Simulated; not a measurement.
# MoPb: single points about a listed cell, part 2 of 2

Aim: see how energy, forces, stress and gap of MoPb answer to further strains and shifts, distortions that keep the symmetry. Nothing is relaxed unless a step says so.

DFT PBEsol, scalar-relativistic, plane waves, PAW. The steps go on from the part before.

### Step 5. A distortion that keeps the symmetry

The change: strain xx, yy, zz, yz, xz, xy = -1.5, -1.5, +7.5, +0.0, +0.0, +0.0 %.

input.yaml

```yaml
crystal:
  lattice:
    - [-2.0342542298, 2.0342542298, 5.1593756821]
    - [2.0342542298, -2.0342542298, 5.1593756821]
    - [2.0342542298, 2.0342542298, -5.1593756821]
  atoms:
    - { symbol: Mo, position: [0.75, 0.25, 0.5] }
    - { symbol: Mo, position: [0.0, 0.0, 0.0] }
    - { symbol: Pb, position: [0.25, 0.75, 0.5] }
    - { symbol: Pb, position: [0.5, 0.5, 0.0] }
basis:
  ecutwfc: 420
kpoints:
  mp_grid: { grid: [14, 14, 14] }
hamiltonian:
  xc: pbesol
scf:
  occupations: { method: gaussian, width: 0.1 }
output:
  forces: true
  stress: true
  eigenvalues: true
  populations: true
```

Run with:

```
> dft run input.yaml --threads 1 --pin off --max-ram 1331MiB --backend cpu --events-out ev --progress --plain --runs-dir out
```

Output:

```text
Warning: RAYON_NUM_THREADS=1 ignored (pool sized by the plan → 1); use --threads N
basis.fft_grid_basis auto: the FFT boxes are laid along the combinations [[1, 0, 1], [0, 1, 1], [0, 0, 1]] of the cell's own vectors, 4.069, 4.069 and 5.907 Å long. The dense box has 30×30×40 points. Along the cell's own vectors, as sized, it would have 40×40×40, 1.78 times as many. Of the 16 symmetry operations that the crystal satisfies within crystal.symmetry.tolerance (time reversal apart; of a slab, those that keep its plane) the dense box along the cell's own vectors carries 16, and the one as laid loses 14 of those. basis.fft_grid_basis: typed keeps the cell's own vectors: state it where this run's energies or levels are differenced outside the engine with another run's, or held beside a run that keeps those vectors.
Engine: dft, x86_64-unknown-linux-gnu
Pseudopotentials: kind: paw
Pseudopotential: Mo, paw, valence charge 14, recommended cutoff 420 eV (normal), Mo.paw
Pseudopotential: Pb, paw, valence charge 14, recommended cutoff 420 eV (normal), Pb.paw
Functional definition: PBEsol
  exchange = pbesol_x
  correlation = pbesol_c
Crystal: 4 atoms, lattice volume = 85.402 Å³
Basis set: ecut = 420 eV, 1669 PW (Γ), FFT grids on a1+a3, a2+a3, a3, exchange–correlation on 60×60×80 points (8 copies of the dense FFT grid, shifted against one another)
Bands: 34, of which v1, the nominal top of the filled ones, is band 28 counted from 1 (27 counted from 0)
Symmetry: 16 space group operations
Space group: I41/amd (ITA 141), of the structure as read, at distance tolerance 4.4e-5 Å
k-points: 244 of 2744
Non-local potential: Mo, projectors of the file, l = 0: 3, l = 1: 2, l = 2: 2, l = 3: 1
Non-local potential: Pb, projectors of the file, l = 0: 2, l = 1: 2, l = 2: 2, l = 3: 2
PAW form: soft (Blöchl's): semilocal exchange-correlation on the pseudo side does not see the compensation charge
PAW frozen core: Mo, regenerated for the run's functional, and the local potential with it (the file was generated under x = pbe(κ = 0.804, μ = 0.2195149727645171), c = pbe(β = 0.06672455060314922))
PAW frozen core: Pb, regenerated for the run's functional, and the local potential with it (the file was generated under x = pbe(κ = 0.804, μ = 0.2195149727645171), c = pbe(β = 0.06672455060314922))
PAW one-centre angular grid: Mo, 590 points (default); XC on 64 Gauss nodes
PAW one-centre angular grid: Pb, 590 points (default); XC on 64 Gauss nodes
Initial density: superposition of atomic densities (neutral atoms: chi_scale 0, normalization atom), corrected by the library's trained network
Initial wavefunctions: pseudopotential atomic-orbital guess
Functional: x = pbesol(κ = 0.804, μ = 0.12345679012345678), c = pbesol(β = 0.046)
SCF iter   1: F=—  HF=-33300.762171 eV  |F-HF|=—  |Δ(HF+E_count)|=         —  Δρ=7.60e-3  dr2=3.16e-2  ethr=1.77e-3  ⟨swp⟩=6.7  Hψ=34456  notcnv=0
preconditioner: auto → Kerker (q_TF=auto, 2.543 Å⁻¹)  [metal: Δε(μ)=0.005 eV  Ē_g=11.575 eV  σ=0.100 eV  W_gap=0.03  n_scr=32 (ndim 8)  ℏωp=25.4 eV  f_vac=0.000  D(μ)=4.28/eV (n_scr^D=32)]
SCF iter   2: F=—  HF=-33300.757518 eV  |F-HF|=—  |Δ(HF+E_count)|=   4.65e-3  Δρ=3.66e-3  dr2=6.82e-3  ethr=5.64e-5  ⟨swp⟩=2.2  Hψ=14699  notcnv=0
SCF iter   3: F=—  HF=-33300.756197 eV  |F-HF|=—  |Δ(HF+E_count)|=   1.32e-3  Δρ=5.91e-4  dr2=1.95e-4  ethr=1.22e-5  ⟨swp⟩=3.0  Hψ=14835  notcnv=0
SCF iter   4: F=—  HF=-33300.756208 eV  |F-HF|=—  |Δ(HF+E_count)|=   1.07e-5  Δρ=1.42e-4  dr2=1.40e-5  ethr=3.49e-7  ⟨swp⟩=2.2  Hψ=12642  notcnv=0
SCF iter   5: F=—  HF=-33300.756206 eV  |F-HF|=—  |Δ(HF+E_count)|=   2.34e-6  Δρ=2.35e-5  dr2=3.78e-7  ethr=2.49e-8  ⟨swp⟩=1.1  Hψ=8223  notcnv=0
SCF iter   6: F=-33300.756206 eV  HF=-33300.756206 eV  |F-HF|=1.63e-8  |Δ(HF+E_count)|=   2.41e-8  Δρ=6.55e-6  dr2=3.35e-8  ethr=1.79e-10  ⟨swp⟩=7.8  Hψ=38805  notcnv=0
SCF 1 converged in 6 iterations: F = -33300.756206 eV  dr2 = 3.35e-8
SCF converged after 6 iterations
Free energy (F): -33300.756206 eV
Harris-Foulkes:  -33300.756206 eV  (|F-HF|=1.63e-8)
Internal energy: -33300.734240 eV  (E = F + TS)
E sigma→0 (E₀):  -33300.745223 eV
Entropy (-TS):   -0.021965 eV (-5.491 meV/atom)
Fermi energy:    15.453714 eV
--- Per-component energies (eV) ---
  E_band       = -201.726557
  E_kinetic    = 1462.028167
  E_local      = -3617.342028  (includes V_loc(G=0)·N_el)
  E_nonlocal   = 998.605251
  E_hartree    = 1324.036205
  E_xc         = -797.325171
  E_vxc        = -715.891105  (∫ρ·V_xc dr)
  E_paw        = -26809.073698  (= ΣΔE_a)
  E_vpaw       = -977.206654  (= ΣTr[D̂ρ^β])
  E_aug_tail   = 0.000176  (compensation charges beyond the density's cutoff)
  E_ewald      = -5862.205976
  E_core_change = 0.542832  (= ΣΔE_core)
  E_smearing   = -0.021965  (= −TS)
  E_closure    = 0.000000  (closes the sum)
  Σ components = -33300.756206   (vs F -33300.756206, Δ=0.00e0)
--- Forces (eV/Å), atoms counted from 1 ---
  atom   1  Mo     0.00000000    -0.00000000     0.00000000
  atom   2  Mo     0.00000000    -0.00000000     0.00000000
  atom   3  Pb    -0.00000000     0.00000000     0.00000000
  atom   4  Pb    -0.00000000    -0.00000000     0.00000000
  max |Σ_I F_I| component: 4.16e-17 eV/Å
--- Stress (GPa, compression-positive) ---
       -8.367216      -0.000000      -0.000000
       -0.000000      -8.367216      -0.000000
        0.000000      -0.000000     -10.462457
  P = ⅓ Tr σ = -9.0656 GPa (-90.656 kbar)
--- Band table (eV; the first three rows and the last of 244) ---
  k-point 0: bands = ["-45.3935", "-45.3711", "-19.5648", "-19.5648", "-19.5300", "-19.5300", "-19.4610", "-19.2756", "-1.4532", "-1.4511", "-1.4100", "-1.4100", "-1.3567", "-1.3375", "-1.3256", "-1.3151", "-1.1976", "-1.1976", "3.8293", "7.9224", "11.7751", "13.7389", "13.9923", "14.0441", "14.0441", "14.6558", "14.6558", "14.9881", "15.0461", "15.8172", "16.8209", "17.7140", "17.7140", "18.5941"]
  k-point 1: bands = ["-45.3932", "-45.3713", "-19.5658", "-19.5658", "-19.5335", "-19.5321", "-19.4562", "-19.2772", "-1.4673", "-1.4401", "-1.4098", "-1.3908", "-1.3503", "-1.3451", "-1.3211", "-1.3055", "-1.1985", "-1.1933", "3.9274", "7.9705", "11.7095", "13.4659", "13.6706", "13.9558", "14.1233", "14.2458", "14.8642", "14.9665", "15.1854", "15.8676", "16.3464", "17.6891", "18.1785", "18.3651"]
  k-point 2: bands = ["-45.3921", "-45.3720", "-19.5683", "-19.5682", "-19.5420", "-19.5375", "-19.4440", "-19.2819", "-1.4887", "-1.4136", "-1.4084", "-1.3676", "-1.3557", "-1.3340", "-1.3099", "-1.2804", "-1.2006", "-1.1836", "4.2106", "8.0731", "11.5840", "12.8830", "13.0930", "13.2574", "13.8871", "14.4379", "14.8773", "15.1201", "15.3742", "16.0393", "16.1028", "17.5340", "17.9081", "18.2792"]
  k-point 243: bands = ["-45.3823", "-45.3823", "-19.5812", "-19.5812", "-19.5133", "-19.5133", "-19.3692", "-19.3692", "-1.5189", "-1.5189", "-1.5086", "-1.5086", "-1.3886", "-1.3886", "-1.2177", "-1.2177", "-1.0837", "-1.0837", "5.2895", "5.2895", "13.0853", "13.0853", "14.0143", "14.0143", "14.9277", "14.9277", "15.2267", "15.2267", "15.3640", "15.3640", "16.6701", "16.6701", "18.4181", "18.4181"]
--- Löwdin populations: 4 sites ---
  site symbol       q [e]
     0     Mo     13.8771
     1     Mo     13.8771
     2     Pb     14.0158
     3     Pb     14.0158
  spilling = 0.003827 (of n_electrons = 56.000000)
```

Wall time 35 s (1 thread of an x86-64 CPU, shared host); peak memory 0.75 GiB.

By site:

```csv
atom,Löwdin electrons
Mo1,13.88
Mo2,13.88
Pb3,14.02
Pb4,14.02
```

The Löwdin counts miss 0.21 of the 56 electrons, which the atomic orbitals do not span, so they are no charges.

### Step 6. Results

This closing draws on all 2 parts.

| step | case | energy (meV/atom) | pressure (GPa) | largest force (eV/Å) | gap on the mesh (eV) |
| --- | --- | --- | --- | --- | --- |
| 2 | a distortion that keeps the symmetry | +0.0 | -3.8 | 0.00 | 0.00 |
| 3 | a distortion that keeps the symmetry | -12.0 | 5.3 | 0.00 | 0.00 |
| 4 | a distortion of lower symmetry | +294.5* | -5.9 | 3.81 | 0.00 |
| 5 | a distortion that keeps the symmetry | +54.9 | -9.1 | 0.00 | 0.00 |

Energies are counted from step 2, with the smearing taken to zero; a star marks another k mesh, which can shift energies by itself, so starred rows don't rank against the others. A gap of 0.00 means none on the mesh at this level.

In words: Among the distorted cells of the listed formula and level the largest force, 3.81 eV/Å, acts on Pb3 in step 4. The distorted cells of the listed formula and level show no gap on the mesh. Spin-orbit coupling is left out for Pb.
